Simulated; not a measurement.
# Ba2MgH6: candidate structures, part 4 of 4

Aim: relax 2 candidate structures of Ba2MgH6 by the same steps and rank them by energy.

DFT PBE, scalar-relativistic, plane waves, PAW. Earlier steps stand in the parts before.

## Step 8: Relaxing cell and atoms (candidate B)

Input file input.yaml:

```yaml
crystal:
  lattice:
    - [0.0, 4.0492920785, 4.0492920785]
    - [4.0492920785, 0.0, 4.0492920785]
    - [4.0492920785, 4.0492920785, 0.0]
  atoms:
    - { symbol: Ba, position: [0.25, 0.25, 0.25] }
    - { symbol: Ba, position: [0.75, 0.75, 0.75] }
    - { symbol: Mg, position: [0.0, 0.0, 0.0] }
    - { symbol: H, position: [0.7621901128, 0.2378098872, 0.2378098872] }
    - { symbol: H, position: [0.2378098872, 0.7621901128, 0.2378098872] }
    - { symbol: H, position: [0.2378098872, 0.7621901128, 0.7621901128] }
    - { symbol: H, position: [0.7621901128, 0.2378098872, 0.7621901128] }
    - { symbol: H, position: [0.2378098872, 0.2378098872, 0.7621901128] }
    - { symbol: H, position: [0.7621901128, 0.7621901128, 0.2378098872] }
basis:
  ecutwfc: 420
kpoints:
  mp_grid: { grid: [6, 6, 6] }
hamiltonian:
  xc: pbe
scf:
  occupations: { method: gaussian, width: 0.02 }
output:
  forces: true
  stress: true
  eigenvalues: true
relax:
  adjacent_minimum: "off"
  f_tol: 0.01
  max_steps: 80
  cell: { stress_tol: 0.05 }
```

Started as:

```bash
$ dft run input.yaml --threads 1 --pin off --max-ram 2560MiB --backend cpu --events-out ev --progress --plain --runs-dir out
```

Log:

```text
Warning: RAYON_NUM_THREADS=1 ignored (pool sized by the plan → 1); use --threads N
Engine: dft, x86_64-unknown-linux-gnu
Pseudopotentials: kind: paw
Pseudopotential: Ba, paw, valence charge 10, recommended cutoff 420 eV (normal), Ba.paw
Pseudopotential: Mg, paw, valence charge 10, recommended cutoff 420 eV (normal), Mg.paw
Pseudopotential: H, paw, valence charge 1, recommended cutoff 420 eV (normal), H.paw
Functional definition: PBE
  parameter kappa = 0.804
  parameter beta = 0.06672455060314922
  exchange = pbe_x(kappa = kappa, mu = beta*pi^2/3)
  correlation = pbe_c(beta = beta)
Crystal: 9 atoms, lattice volume = 132.791 Å³
Basis set: ecut = 420 eV, 2637 PW (Γ), exchange–correlation on 80×80×80 points (8 copies of the dense FFT grid, shifted against one another)
Bands: 27, of which v1, the nominal top of the filled ones, is band 18 counted from 1 (17 counted from 0)
Symmetry: 48 space group operations
Space group: Fm-3m (ITA 225), of the structure as read, at distance tolerance 5.1e-5 Å
k-points: 16 of 216
Non-local potential: Ba, projectors of the file, l = 0: 3, l = 1: 2, l = 2: 2, l = 3: 2
Non-local potential: Mg, projectors of the file, l = 0: 3, l = 1: 2, l = 2: 1
Non-local potential: H, projectors of the file, l = 0: 2, l = 1: 1
PAW form: soft (Blöchl's): semilocal exchange-correlation on the pseudo side does not see the compensation charge
PAW one-centre angular grid: Ba, 194 points (default); XC on 64 Gauss nodes
PAW one-centre angular grid: Mg, 110 points (default); XC on 64 Gauss nodes
PAW one-centre angular grid: H, 110 points (default); XC on 64 Gauss nodes
Initial density: superposition of atomic densities (neutral atoms: chi_scale 0, normalization atom), corrected by the library's trained network
Initial wavefunctions: pseudopotential atomic-orbital guess
Functional: x = pbe(κ = 0.804, μ = 0.2195149727645171), c = pbe(β = 0.06672455060314922)
SCF iter   1: F=—  HF=-13922.007085 eV  |F-HF|=—  |Δ(HF+E_count)|=         —  Δρ=7.84e-4  dr2=1.46e-3  ethr=1.77e-3  ⟨swp⟩=8.2  Hψ=2508  notcnv=0
preconditioner: auto → Resta (q_TF=auto, 2.195 Å⁻¹)  ε∞=2.8  [insulator: Δε(μ)=2.405 eV  Ē_g=11.830 eV  σ=0.020 eV  W_gap=1.00  n_scr=26 (ndim 8)  ℏωp=15.8 eV  f_vac=0.006  D(μ)=0.00/eV (n_scr^D=0)  ε∞_Penn≈2.8]
SCF iter   2: F=—  HF=-13922.008117 eV  |F-HF|=—  |Δ(HF+E_count)|=   1.03e-3  Δρ=5.06e-4  dr2=5.25e-4  ethr=4.06e-6  ⟨swp⟩=2.8  Hψ=1068  notcnv=0  defer=40
SCF iter   3: F=—  HF=-13922.008609 eV  |F-HF|=—  |Δ(HF+E_count)|=   4.92e-4  Δρ=2.12e-4  dr2=5.51e-5  ethr=1.46e-6  ⟨swp⟩=2.0  Hψ=557  notcnv=0  defer=40
SCF iter   4: F=—  HF=-13922.008614 eV  |F-HF|=—  |Δ(HF+E_count)|=   4.38e-6  Δρ=9.06e-5  dr2=1.32e-5  ethr=1.53e-7  ⟨swp⟩=2.0  Hψ=450  notcnv=0  defer=40
SCF iter   5: F=—  HF=-13922.008622 eV  |F-HF|=—  |Δ(HF+E_count)|=   8.57e-6  Δρ=1.87e-5  dr2=4.88e-7  ethr=3.66e-8  ⟨swp⟩=2.0  Hψ=483  notcnv=0  defer=40
SCF iter   6: F=-13922.008623 eV  HF=-13922.008623 eV  |F-HF|=1.65e-8  |Δ(HF+E_count)|=   5.27e-7  Δρ=7.26e-6  dr2=4.54e-8  ethr=2.78e-10  ⟨swp⟩=10.2  Hψ=2548  notcnv=0
SCF 1 converged in 6 iterations: F = -13922.008623 eV  dr2 = 4.54e-8
relax step   1: F+E_penalty+E_count = -13922.00862272 eV  Δ(F+E_penalty+E_count) = +0.000e0 eV  max|allowed force component| = 3.658e-2 eV/Å  Δτ_max = 0.0000 Å  P = +0.079 GPa  Ω = 132.791 Å³  (6 SCF iters, dr2 threshold 1.00e-7 eV, accepted)
Crystal: 9 atoms, lattice volume = 132.212 Å³
Initial density: handed on by an earlier stage of this run
Initial wavefunctions: those handed on with the density
iter 1 solved again at ethr=6.33e-6 eV; its pass at ethr=3.10e-3 eV (dr2=2.28e-3 eV) is discarded
SCF iter   1: F=—  HF=-13922.009510 eV  |F-HF|=—  |Δ(HF+E_count)|=         —  Δρ=1.08e-3  dr2=2.24e-3  ethr=6.33e-6  ⟨swp⟩=2.1  Hψ=2173  notcnv=0
preconditioner: auto → none  [insulator: Δε(μ)=2.412 eV  Ē_g=11.831 eV  σ=0.020 eV  W_gap=1.00  n_scr=14 (ndim 8)  ℏωp=15.8 eV  f_vac=0.003  D(μ)=0.00/eV (n_scr^D=0)  ε∞_Penn≈2.8]
SCF iter   2: F=—  HF=-13922.008800 eV  |F-HF|=—  |Δ(HF+E_count)|=   7.10e-4  Δρ=3.45e-4  dr2=6.12e-5  ethr=6.22e-6  ⟨swp⟩=2.0  Hψ=654  notcnv=0
SCF iter   3: F=—  HF=-13922.008811 eV  |F-HF|=—  |Δ(HF+E_count)|=   1.03e-5  Δρ=1.51e-4  dr2=1.16e-5  ethr=1.70e-7  ⟨swp⟩=1.6  Hψ=442  notcnv=0
SCF iter   4: F=—  HF=-13922.008816 eV  |F-HF|=—  |Δ(HF+E_count)|=   5.64e-6  Δρ=9.76e-6  dr2=1.41e-7  ethr=3.23e-8  ⟨swp⟩=1.6  Hψ=441  notcnv=0
SCF iter   5: F=-13922.008816 eV  HF=-13922.008816 eV  |F-HF|=6.97e-10  |Δ(HF+E_count)|=   4.08e-8  Δρ=2.01e-6  dr2=3.96e-9  ethr=2.32e-10  ⟨swp⟩=6.3  Hψ=1882  notcnv=0
SCF 2 converged in 5 iterations: F = -13922.008816 eV  dr2 = 3.96e-9
relax step   2: F+E_penalty+E_count = -13922.00881624 eV  Δ(F+E_penalty+E_count) = -1.935e-4 eV  max|allowed force component| = 3.373e-2 eV/Å  Δτ_max = 0.0144 Å  P = +0.043 GPa  Ω = 132.212 Å³  energy of the carried Pulay correction = +3.038e-4 eV  (5 SCF iters, dr2 threshold 8.36e-8 eV, rejected (line search))
Crystal: 9 atoms, lattice volume = 132.692 Å³
iter 1 solved again at ethr=1.69e-6 eV; its pass at ethr=3.10e-3 eV (dr2=6.09e-4 eV) is discarded
SCF iter   1: F=—  HF=-13922.009584 eV  |F-HF|=—  |Δ(HF+E_count)|=         —  Δρ=5.68e-4  dr2=6.00e-4  ethr=1.69e-6  ⟨swp⟩=2.2  Hψ=2122  notcnv=0
preconditioner: auto → Resta (q_TF=auto, 2.195 Å⁻¹)  ε∞=2.8  [insulator: Δε(μ)=2.418 eV  Ē_g=11.831 eV  σ=0.020 eV  W_gap=1.00  n_scr=26 (ndim 8)  ℏωp=15.8 eV  f_vac=0.004  D(μ)=0.00/eV (n_scr^D=0)  ε∞_Penn≈2.8]
SCF iter   2: F=—  HF=-13922.009438 eV  |F-HF|=—  |Δ(HF+E_count)|=   1.46e-4  Δρ=2.70e-4  dr2=1.25e-4  ethr=1.67e-6  ⟨swp⟩=1.9  Hψ=482  notcnv=0
SCF iter   3: F=—  HF=-13922.009407 eV  |F-HF|=—  |Δ(HF+E_count)|=   3.17e-5  Δρ=1.53e-5  dr2=4.35e-7  ethr=3.48e-7  ⟨swp⟩=2.0  Hψ=528  notcnv=0
SCF iter   4: F=—  HF=-13922.009401 eV  |F-HF|=—  |Δ(HF+E_count)|=   5.25e-6  Δρ=5.52e-6  dr2=6.54e-8  ethr=1.21e-9  ⟨swp⟩=2.0  Hψ=670  notcnv=0
SCF iter   5: F=—  HF=-13922.009401 eV  |F-HF|=—  |Δ(HF+E_count)|=   6.77e-8  Δρ=9.81e-7  dr2=2.01e-9  ethr=1.82e-10  ⟨swp⟩=2.0  Hψ=538  notcnv=0
SCF iter   6: F=-13922.009401 eV  HF=-13922.009401 eV  |F-HF|=8.73e-11  |Δ(HF+E_count)|=   3.93e-9  Δρ=1.97e-7  dr2=5.88e-11  ethr=1.00e-12  ⟨swp⟩=5.6  Hψ=1797  notcnv=0
SCF 3 converged in 6 iterations: F = -13922.009401 eV  dr2 = 5.88e-11
relax step   3: F+E_penalty+E_count = -13922.00940143 eV  Δ(F+E_penalty+E_count) = -7.787e-4 eV  max|allowed force component| = 8.143e-5 eV/Å  Δτ_max = 0.0069 Å  P = +0.009 GPa  Ω = 132.692 Å³  energy of the carried Pulay correction = +5.153e-5 eV  (6 SCF iters, accepted)
Initial wavefunctions: pseudopotential atomic-orbital guess (no wavefunctions were taken with the density)
iter 1 solved again at ethr=2.54e-7 eV; its pass at ethr=3.10e-3 eV (dr2=9.15e-5 eV) is discarded
SCF iter   1: F=—  HF=-13922.009407 eV  |F-HF|=—  |Δ(HF+E_count)|=         —  Δρ=1.15e-6  dr2=1.05e-9  ethr=2.54e-7  ⟨swp⟩=3.1  Hψ=3792  notcnv=0
eigensolver tolerance schedule: the retry pair's looser diagonalisation over-reported the residual by 87373.14 of it (diagonalisation noise at an unbounded share of the residual, at the tolerance the schedule requests for it); recorded, not acted on — ethr = c·dr2/N_el stays at c = 1.0e-1
preconditioner: auto → Resta (q_TF=auto, 2.195 Å⁻¹)  ε∞=2.8  [insulator: Δε(μ)=2.416 eV  Ē_g=11.830 eV  σ=0.020 eV  W_gap=1.00  n_scr=26 (ndim 8)  ℏωp=15.8 eV  f_vac=0.004  D(μ)=0.00/eV (n_scr^D=0)  ε∞_Penn≈2.8]
SCF iter   2: F=—  HF=-13922.009401 eV  |F-HF|=—  |Δ(HF+E_count)|=   5.25e-6  Δρ=7.04e-7  dr2=3.17e-10  ethr=2.91e-12  ⟨swp⟩=4.3  Hψ=1179  notcnv=0
SCF iter   3: F=—  HF=-13922.009401 eV  |F-HF|=—  |Δ(HF+E_count)|=  1.93e-10  Δρ=4.20e-7  dr2=1.18e-10  ethr=1.00e-12  ⟨swp⟩=2.0  Hψ=496  notcnv=0
SCF iter   4: F=-13922.009401 eV  HF=-13922.009401 eV  |F-HF|=5.46e-12  |Δ(HF+E_count)|=  4.18e-11  Δρ=4.78e-8  dr2=3.40e-12  ethr=1.00e-12  ⟨swp⟩=5.7  Hψ=1659  notcnv=0
SCF 4 converged in 4 iterations: F = -13922.009401 eV  dr2 = 3.40e-12
relax step   4: F+E_penalty+E_count = -13922.00940143 eV  Δ(F+E_penalty+E_count) = -9.095e-12 eV  max|allowed force component| = 7.948e-5 eV/Å  Δτ_max = 0.0000 Å  P = +0.008 GPa  Ω = 132.692 Å³  stress off target by 8.21e-3 GPa  SCF on the basis re-selected at this cell (its energy is not comparable with the rows above)  (4 SCF iters)
basis re-selected at this cell: Δ(F+E_penalty+E_count) = -9.095e-12 eV, ΔP = -0.000 GPa vs the last step (what re-selecting the basis moved, of the pressure what is left beyond the Pulay correction that the steps carried, after the strain that the cell walked since its last selection, with what the two solves' SCF thresholds leave and, on support functions, any second-order correction that the steps lacked; it is no measure of the basis error at this ecutwfc). This SCF's stress stands 8.21e-3 GPa from its target on what of the cell is left free (relax.cell.stress_tol is 5.00e-2 GPa) and its largest allowed force component is 7.95e-5 eV/Å (relax.f_tol is 1.00e-2 eV/Å): within both
SCF converged after 4 iterations
Free energy (F): -13922.009401 eV
Harris-Foulkes:  -13922.009401 eV  (|F-HF|=5.46e-12)
Internal energy: -13922.009401 eV  (E = F + TS)
E sigma→0 (E₀):  -13922.009401 eV
Fermi energy:    6.241315 eV
--- Per-component energies (eV) ---
  E_band       = -476.754444
  E_kinetic    = 493.988185
  E_local      = -2499.462183  (includes V_loc(G=0)·N_el)
  E_nonlocal   = 216.856855
  E_hartree    = 897.011481
  E_xc         = -421.102200
  E_vxc        = -380.986293  (∫ρ·V_xc dr)
  E_paw        = -10745.878937  (= ΣΔE_a)
  E_vpaw       = -101.167073  (= ΣTr[D̂ρ^β])
  E_aug_tail   = -0.006937  (compensation charges beyond the density's cutoff)
  E_ewald      = -1863.415666
  E_smearing   = -0.000000  (= −TS)
  E_closure    = 0.000000  (closes the sum)
  Σ components = -13922.009401   (vs F -13922.009401, Δ=0.00e0)
--- Forces (eV/Å), atoms counted from 1 ---
  atom   1  Ba     0.00000000     0.00000000     0.00000000
  atom   2  Ba    -0.00000000    -0.00000000    -0.00000000
  atom   3  Mg     0.00000000    -0.00000000    -0.00000000
  atom   4  H      0.00007948    -0.00000000    -0.00000000
  atom   5  H     -0.00000000     0.00007948    -0.00000000
  atom   6  H     -0.00007948     0.00000000     0.00000000
  atom   7  H      0.00000000    -0.00007948     0.00000000
  atom   8  H      0.00000000    -0.00000000     0.00007948
  atom   9  H     -0.00000000     0.00000000    -0.00007948
  max |Σ_I F_I| component: 3.47e-18 eV/Å
--- Stress (GPa, compression-positive) ---
        0.008214       0.000000       0.000000
        0.000000       0.008214       0.000000
        0.000000       0.000000       0.008214
  P = ⅓ Tr σ = 0.0082 GPa (0.082 kbar)
--- Band table (eV; the first three rows and the last of 16) ---
  k-point 0: bands = ["-68.3819", "-35.1369", "-35.1369", "-35.1369", "-21.5197", "-21.3783", "-6.9047", "-6.9047", "-6.9047", "-6.4637", "-6.4637", "-6.4637", "0.0607", "2.6554", "2.6554", "2.6554", "4.1255", "4.1255", "8.8160", "10.7077", "10.7077", "11.4859", "11.4859", "11.4859", "11.7037", "11.7037", "11.7037"]
  k-point 1: bands = ["-68.3819", "-35.1369", "-35.1369", "-35.1369", "-21.5098", "-21.3874", "-6.9004", "-6.8826", "-6.8826", "-6.5294", "-6.5014", "-6.5014", "0.3019", "2.6309", "2.8065", "2.8065", "4.1777", "4.1777", "9.2054", "10.1693", "10.1693", "10.2913", "10.9260", "10.9951", "10.9951", "11.5320", "11.5320"]
  k-point 2: bands = ["-68.3819", "-35.1369", "-35.1369", "-35.1369", "-21.4831", "-21.4124", "-6.8760", "-6.8172", "-6.8172", "-6.6714", "-6.5978", "-6.5978", "0.8544", "2.5589", "3.1864", "3.1864", "4.2205", "4.2205", "9.0497", "9.2618", "9.3927", "9.3927", "10.0258", "10.0258", "10.8307", "11.6416", "11.6416"]
  k-point 15: bands = ["-68.3819", "-35.1369", "-35.1369", "-35.1369", "-21.4580", "-21.4346", "-7.1778", "-7.0877", "-6.8962", "-6.5725", "-6.3826", "-6.3512", "1.4622", "2.7426", "3.2979", "3.4109", "3.8710", "4.6750", "7.8654", "8.0907", "9.2859", "9.4647", "9.8801", "9.9789", "11.1961", "11.3180", "11.3902"]
--- Relaxed structure (3 steps of the walk, 2 accepted, 1 SCFs on fresh bases) ---
  F+E_penalty+E_count = -13922.00940143 eV   max|allowed force component| = 7.948e-5 eV/Å   (the final SCF, on the basis selected at the relaxed cell)
  cell:  # Å, volume = 132.6924 Å³
    - [3.98075940069968e-36, 4.0482934509513155, 4.0482934509513155]
    - [4.0482934509513155, 1.751534136307859e-35, 4.0482934509513155]
    - [4.0482934509513155, 4.0482934509513155, 1.8311493243218525e-35]
  atoms:
    - { symbol: Ba, position: [0.25, 0.25, 0.25] }
    - { symbol: Ba, position: [0.7499999999999999, 0.7499999999999999, 0.7499999999999999] }
    - { symbol: Mg, position: [1.1900046301285344e-19, -9.520037041028278e-20, 1.9560225997682864e-35] }
    - { symbol: H, position: [0.761340666065073, 0.23865933393492694, 0.238659333934927] }
    - { symbol: H, position: [0.23865933393492694, 0.761340666065073, 0.238659333934927] }
    - { symbol: H, position: [0.2386593339349271, 0.7613406660650729, 0.761340666065073] }
    - { symbol: H, position: [0.7613406660650729, 0.2386593339349271, 0.761340666065073] }
    - { symbol: H, position: [0.23865933393492694, 0.23865933393492694, 0.761340666065073] }
    - { symbol: H, position: [0.7613406660650729, 0.7613406660650729, 0.2386593339349271] }
```

It took 18 s on 1 thread of Intel Xeon at 2.70GHz, shared host; peak memory 0.43 GiB.

Step by step:

| step | energy from step 1 (eV/cell) | largest force component (eV/Å) | pressure (GPa) | volume (Å³) |
| --- | --- | --- | --- | --- |
| 1 | 0.0000 | 0.0366 | 0.08 | 132.79 |
| 2 | -0.0002 | 0.0337 | 0.04 | 132.21 |
| 3 | -0.0008 | 0.0001 | 0.01 | 132.69 |
| 4 | -0.0008 | 0.0001 | 0.01 | 132.69 |

Step 1 is the start. Step 4 repeats the geometry before it on a plane-wave basis chosen anew for that cell, so its energy need not be comparable with the rows above. Step 2 was tried and not accepted.

Lengths and angles in the start's conventional setting:

|  | before | after | change |
| --- | --- | --- | --- |
| a (Å) | 8.099 | 8.097 | 0.0 % |
| b (Å) | 8.099 | 8.097 | 0.0 % |
| c (Å) | 8.099 | 8.097 | 0.0 % |
| volume (Å³/atom) | 14.75 | 14.74 | -0.1 % |
| shortest distance (Å) | 1.926 | 1.932 | +0.3 % |
| space group (0.01 Å) | Fm-3m | Fm-3m | same |

The run keeps the 48 symmetry operations of the start, so it could not have lowered the symmetry.

## Step 9: Changed: xc r2scan, dispersion d4, scf.algorithm direct_min, ecutwfc left out

Input file input.yaml:

```yaml
crystal:
  lattice:
    - [0.0, 4.048293451, 4.048293451]
    - [4.048293451, 0.0, 4.048293451]
    - [4.048293451, 4.048293451, 0.0]
  atoms:
    - { symbol: Ba, position: [0.25, 0.25, 0.25] }
    - { symbol: Ba, position: [0.75, 0.75, 0.75] }
    - { symbol: Mg, position: [0.0, 0.0, 0.0] }
    - { symbol: H, position: [0.7613406661, 0.2386593339, 0.2386593339] }
    - { symbol: H, position: [0.2386593339, 0.7613406661, 0.2386593339] }
    - { symbol: H, position: [0.2386593339, 0.7613406661, 0.7613406661] }
    - { symbol: H, position: [0.7613406661, 0.2386593339, 0.7613406661] }
    - { symbol: H, position: [0.2386593339, 0.2386593339, 0.7613406661] }
    - { symbol: H, position: [0.7613406661, 0.7613406661, 0.2386593339] }
kpoints:
  mp_grid: { grid: [6, 6, 6] }
hamiltonian:
  xc: r2scan
  dispersion: d4
scf:
  occupations: { method: gaussian, width: 0.02 }
  algorithm: direct_min
output:
  forces: true
  eigenvalues: true
  stress: true
```

Started as:

```bash
$ dft run input.yaml --threads 1 --pin off --max-ram 2560MiB --backend cpu --events-out ev --progress --plain --runs-dir out
```

Log (excerpt; [...] marks lines left out):

```text
Warning: RAYON_NUM_THREADS=1 ignored (pool sized by the plan → 1); use --threads N
[...]
[... 1 set-up line as earlier in the session ...]
Pseudopotential: Ba, paw, valence charge 10, recommended cutoff 500 eV (meta_gga), Ba.paw
Pseudopotential: Mg, paw, valence charge 10, recommended cutoff 500 eV (meta_gga), Mg.paw
Pseudopotential: H, paw, valence charge 1, recommended cutoff 500 eV (meta_gga), H.paw
Functional definition: r2SCAN
[...]
Crystal: 9 atoms, lattice volume = 132.692 Å³
[...]
  atom   5  H      0.00000000    -0.07331073    -0.00000000
  atom   6  H      0.07331073     0.00000000    -0.00000000
  atom   7  H     -0.00000000     0.07331073     0.00000000
  atom   8  H     -0.00000000    -0.00000000    -0.07331073
[...]
--- Stress (GPa, compression-positive) ---
       -0.822908       0.000000       0.000000
        0.000000      -0.822908      -0.000000
        0.000000      -0.000000      -0.822908
  P = ⅓ Tr σ = -0.8229 GPa (-8.229 kbar)
--- Band table (eV; the first three rows and the last of 16) ---
[... band rows left out ...]
[...]
```

It took 31 s on 1 thread of Intel Xeon at 2.70GHz, shared host; peak memory 0.81 GiB.

```csv
run,ending,energy change,pressure (GPa),gap (eV),force (eV/Å),cycles,time
step 8,converged,-,0.0,2.42,0.00,-,18 s
variant,converged,not comparable,-0.8,2.93,0.07,5,31 s
```

Total energies don't compare across a change of functional; the pressure goes from 0.0 to -0.8 GPa, the gap on the mesh goes from 2.42 to 2.93 eV and the largest force goes from 0.00 to 0.07 eV/Å. The dispersion term and cutoff changed too.

## Step 10: What came out

The summary covers parts 1 to 4.

Formation energies count from the elements, computed with the same settings in runs not shown here.

| candidate | start | space group at the end | atoms | volume (Å³/atom) | energy above the lowest (meV/atom) | gap on the mesh (eV) | formation energy (eV/atom) |
| --- | --- | --- | --- | --- | --- | --- | --- |
| A | structure listed in a database for this formula (P-3m1, No. 164) | P-3m1 | 9 | 14.17 | 0.0 | 2.92 | -0.456 |
| B | Rb2CrF6 type (Fm-3m, No. 225) | Fm-3m | 9 | 14.74 | 23.3 | 2.42 | -0.433 |

A (P-3m1) is lowest, 23 meV/atom under B. Other structures, not tried here, may lie lower. With -0.46 eV/atom the lowest lies under the elements, which doesn't yet make it stable against other compounds of them.

The gaps are Kohn-Sham values of a semilocal functional, not quasiparticle or optical gaps. Such gaps usually fall short of the measured ones.
